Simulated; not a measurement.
# AlGeF (triplet): correlated methods under varied settings at distance Al2–Ge3 = 1.963 Å

Aim: run AlGeF (triplet) at one geometry under a spread of methods and options, and see what each costs and gives.

Method: the settings change from run to run; program: unnamed code, Gaussian basis.

36 further runs of the same task are left out: 11 for a known fault of the program, 18 that didn't finish, 7 set aside as unsound or not needed.

## (1) The geometry

The geometry derives from a PBE0/def2-TZVP stationary point (not a proven minimum). One bond is set to the value named and the two fragments are kept rigid. No spin-orbit coupling is included. 

3 atoms, charge 0, spin multiplicity 3.

Atoms are counted from 1 here; the program's logs count them from 0.

Bond lengths: F1–Al2 1.648 Å, Al2–Ge3 1.963 Å. Angles: F1–Al2–Ge3 180.0°.

## (2) HF/STO-3G

in.yaml reads:

```yaml
crystal:
  periodic: [false, false, false]
  atoms:
    - {symbol: F, position_ang: [0.000000, 0.000000, -1.753133]}
    - {symbol: Al, position_ang: [0.000000, 0.000000, -0.104933]}
    - {symbol: Ge, position_ang: [0.000000, 0.000000, 1.858067]}
basis:
  gaussian: {orbitals: STO-3G}
magnetization: {spin_polarized: false, initial_magnetization: 2}
hamiltonian: {xc: hf}
accuracy: high
output: {orbitals: {seedname: orbitals}}
```

The run is started by

```
$ dft run in.yaml --threads 1 --pin off --events-out ev --progress --plain --max-ram 2393MiB
```

Log:

```text
Functional definition: HF
  name "HF"
  cite "Fock, Z. Phys. 61, 126 (1930) doi:10.1007/BF01340294"
  parent pbe
  exchange = exact_x
  correlation = 0
480 factors; integrals over basis functions are off by at most 3.5e-8 eV
mean field evaluation 1: about -64997.8818 eV, gradient 2.2e1 eV
mean field evaluation 2: about -64997.9144 eV, gradient 2.2e1 eV
mean field evaluation 4: about -65000.0675 eV, gradient 1.5e0 eV
mean field evaluation 8: about -65000.0843 eV, gradient 2.7e-2 eV
mean field evaluation 16: about -64904.0913 eV, gradient 2.5e2 eV
mean field -65000.08433830 eV, -2388.7090407928 hartree, gradient 5.5e-8 eV, S^2 2.000000; 0 other end points of the search recorded, 0 dependent functions left out
reference -65000.08433830 eV, -2388.7090407928 hartree; 28, 26 occupied and 4, 6 virtual orbitals, 480 factors
Total energy: -65000.08433830 eV, -2388.7090407928 hartree
```

Run time: 0.54 s. Hardware: 1 thread of Intel Xeon Platinum 8488C, shared host.

## (3) HF/cc-pVDZ

Changes to in.yaml since step 2:

```diff
@@ -7,6 +7,5 @@
 basis:
-  gaussian: {orbitals: STO-3G}
+  gaussian: {orbitals: cc-pVDZ}
 magnetization: {spin_polarized: false, initial_magnetization: 2}
 hamiltonian: {xc: hf}
-accuracy: high
-output: {orbitals: {seedname: orbitals}}
+output: {forces: true, orbitals: {seedname: orbitals}}
```

Launched as before.

Log, cut to the lines that bear on the results:

```text
Functional definition: HF
  name "HF"
  cite "Fock, Z. Phys. 61, 126 (1930) doi:10.1007/BF01340294"
  parent pbe
[...]
638 factors; integrals over basis functions are off by at most 9.8e-4 eV
[...]
mean field -65760.91917780 eV, -2416.6692054322 hartree, gradient 1.9e-5 eV, S^2 2.000000; 0 other end points of the search recorded, 0 dependent functions left out
[...]
reference -65760.91917780 eV, -2416.6692054322 hartree; 28, 26 occupied and 31, 33 virtual orbitals, 638 factors
Total energy: -65760.91917780 eV, -2416.6692054322 hartree
Atom 0 at     0.000000     0.000000    -1.753133 Å, force     0.000000    -0.000000    -0.913056 eV/Å
Atom 1 at     0.000000     0.000000    -0.104933 Å, force    -0.000000     0.000000    -8.997463 eV/Å
Atom 2 at     0.000000     0.000000     1.858067 Å, force    -0.000000    -0.000000     9.910519 eV/Å
Dipole moment:     0.000000    -0.000000    -0.117298 e Å
```

Run time: 1.6 s. Hardware: 1 thread of Intel Xeon Platinum 8488C, shared host.

## (4) HF/6-31G

Changes to in.yaml since step 3:

```diff
@@ -7,3 +7,3 @@
 basis:
-  gaussian: {orbitals: cc-pVDZ}
+  gaussian: {orbitals: 6-31G, point_charges: [{charge: -0.50, position_ang: [2.698, -0.004, 0.133]}]}
 magnetization: {spin_polarized: false, initial_magnetization: 2}
```

The command is unchanged.

Log, cut to the lines that bear on the results:

```text
Functional definition: HF
  name "HF"
  cite "Fock, Z. Phys. 61, 126 (1930) doi:10.1007/BF01340294"
  parent pbe
[...]
468 factors; integrals over basis functions are off by at most 1.4e-4 eV
[...]
mean field -65751.21019082 eV, -2416.3124067416 hartree, gradient 3.8e-5 eV, S^2 2.000000; 0 other end points of the search recorded, 0 dependent functions left out
[...]
reference -65751.21019082 eV, -2416.3124067416 hartree; 28, 26 occupied and 23, 25 virtual orbitals, 468 factors
Total energy: -65751.21019082 eV, -2416.3124067416 hartree
Atom 0 at     0.000000     0.000000    -1.753133 Å, force    -0.080349     0.000119    -1.623269 eV/Å
Atom 1 at     0.000000     0.000000    -0.104933 Å, force     0.880656    -0.001306    -9.030380 eV/Å
Atom 2 at     0.000000     0.000000     1.858067 Å, force    -0.136437     0.000202    10.762378 eV/Å
Dipole moment:     0.280692    -0.000416    -0.258266 e Å
```

It took 1.4 s on 1 thread of Intel Xeon Platinum 8488C, shared host.

## (5) CISD/cc-pVDZ

in.yaml reads:

```yaml
crystal:
  periodic: [false, false, false]
  atoms:
    - {symbol: F, position_ang: [0.000000, 0.000000, -1.753133]}
    - {symbol: Al, position_ang: [0.000000, 0.000000, -0.104933]}
    - {symbol: Ge, position_ang: [0.000000, 0.000000, 1.858067]}
basis:
  gaussian: {orbitals: cc-pVDZ}
magnetization: {spin_polarized: false, initial_magnetization: 2}
correlation: {active_space: {ras: {orbitals: [6, 2, 31], electrons: 14, max_holes: 2, max_particles: 2}, fixed_orbitals: true}}
scf: {lower_state_search: off}
```

Launched as before.

Log:

```text
Functional definition: HF
  name "HF"
  cite "Fock, Z. Phys. 61, 126 (1930) doi:10.1007/BF01340294"
  parent pbe
  exchange = exact_x
  correlation = 0
these checks for a lower state are left out or cut short: stability, starts, cluster_reference, orbital_swaps, neighbouring_geometries, increment
638 factors; integrals over basis functions are off by at most 9.8e-4 eV
mean field evaluation 1: about -65758.8767 eV, gradient 2.9e1 eV
mean field evaluation 2: about -65758.8834 eV, gradient 2.9e1 eV
mean field evaluation 4: about -65760.8729 eV, gradient 1.7e0 eV
mean field evaluation 8: about -65760.9192 eV, gradient 1.4e-3 eV
mean field -65760.91917780 eV, -2416.6692054322 hartree, gradient 2.1e-6 eV, S^2 2.000000; 0 other end points of the search recorded, 0 dependent functions left out
reference -65760.91917780 eV, -2416.6692054322 hartree; 28, 26 occupied and 31, 33 virtual orbitals, 638 factors
state -65768.64959581 eV, -2416.9532930541 hartree
Total energy: -65768.64959581 eV, -2416.9532930541 hartree
Checks for a lower state left out: stability, starts, cluster_reference, orbital_swaps, neighbouring_geometries, increment
```

Wall time 8 s (1 thread of Intel Xeon Platinum 8488C, shared host).

From the report: 76,354 determinants.

## (6) CASSCF(2,7)/cc-pVDZ

Changes to in.yaml since step 5:

```diff
@@ -9,3 +9,4 @@
 magnetization: {spin_polarized: false, initial_magnetization: 2}
-correlation: {active_space: {ras: {orbitals: [6, 2, 31], electrons: 14, max_holes: 2, max_particles: 2}, fixed_orbitals: true}}
-scf: {lower_state_search: off}
+correlation: {active_space: {window: {electrons: 2, orbitals: 7}}}
+scf: {lower_state_search: full}
+output: {forces: true}
```

Same command.

Log, cut to the lines that bear on the results:

```text
Functional definition: HF
  name "HF"
  cite "Fock, Z. Phys. 61, 126 (1930) doi:10.1007/BF01340294"
  parent pbe
[...]
638 factors; integrals over basis functions are off by at most 9.8e-4 eV
[...]
mean field -65760.91917780 eV, -2416.6692054322 hartree, gradient 2.1e-6 eV, S^2 2.000000; 10 other end points of the search recorded, 0 dependent functions left out
reference -65760.91917780 eV, -2416.6692054322 hartree; 28, 26 occupied and 31, 33 virtual orbitals, 638 factors
state -65761.07019068 eV, -2416.6747550531 hartree
[...]
Total energy: -65761.07019068 eV, -2416.6747550531 hartree
Atom 0 at     0.000000     0.000000    -1.753133 Å, force     0.000000    -0.000000    -0.928864 eV/Å
Atom 1 at     0.000000     0.000000    -0.104933 Å, force    -0.000000     0.000000    -9.025624 eV/Å
Atom 2 at     0.000000     0.000000     1.858067 Å, force     0.000000    -0.000000     9.954488 eV/Å
Dipole moment:    -0.000000    -0.000000    -0.109357 e Å
```

It took 11 s on 1 thread of Intel Xeon Platinum 8488C, shared host.

From the report: 49 determinants; active occupations 0.99, 0.99, 0.01, 0.01, 0.00, 0.00, 0.00.

## (7) All runs side by side

Where basis and cores are those of an earlier UCCSDT(Q)/cc-pVDZ run (-65769.6606 eV), and the state is the same kind, the miss against it is given.

```csv
level,correlated,functions,energy (eV),from UCCSDT(Q) (meV),time
HF/STO-3G,,32,-65000.0843,,0.54 s
HF/cc-pVDZ,,59,-65760.9192,8741.4,1.6 s
HF/6-31G (beside a point charge),,51,-65751.2102,,1.4 s
CISD/cc-pVDZ,outside noble gas,59,-65768.6496,1011.0,8 s
"CASSCF(2,7)/cc-pVDZ",,59,-65761.0702,8590.4,11 s
```

## (8) Summary of results

| quantity | value |
| --- | --- |
| runs | 5 |
| quickest | HF/STO-3G, 0.54 s |
| slowest | CASSCF(2,7)/cc-pVDZ, 11 s |

What this shows: Total energies in different bases, with other cores or another treatment of relativity can't be set against each other. CASSCF(2,7)/cc-pVDZ took 19 times as long as HF/STO-3G; the jobs differ in more than the method. Hartree-Fock, CASSCF and CASCI lack dynamic correlation by design.
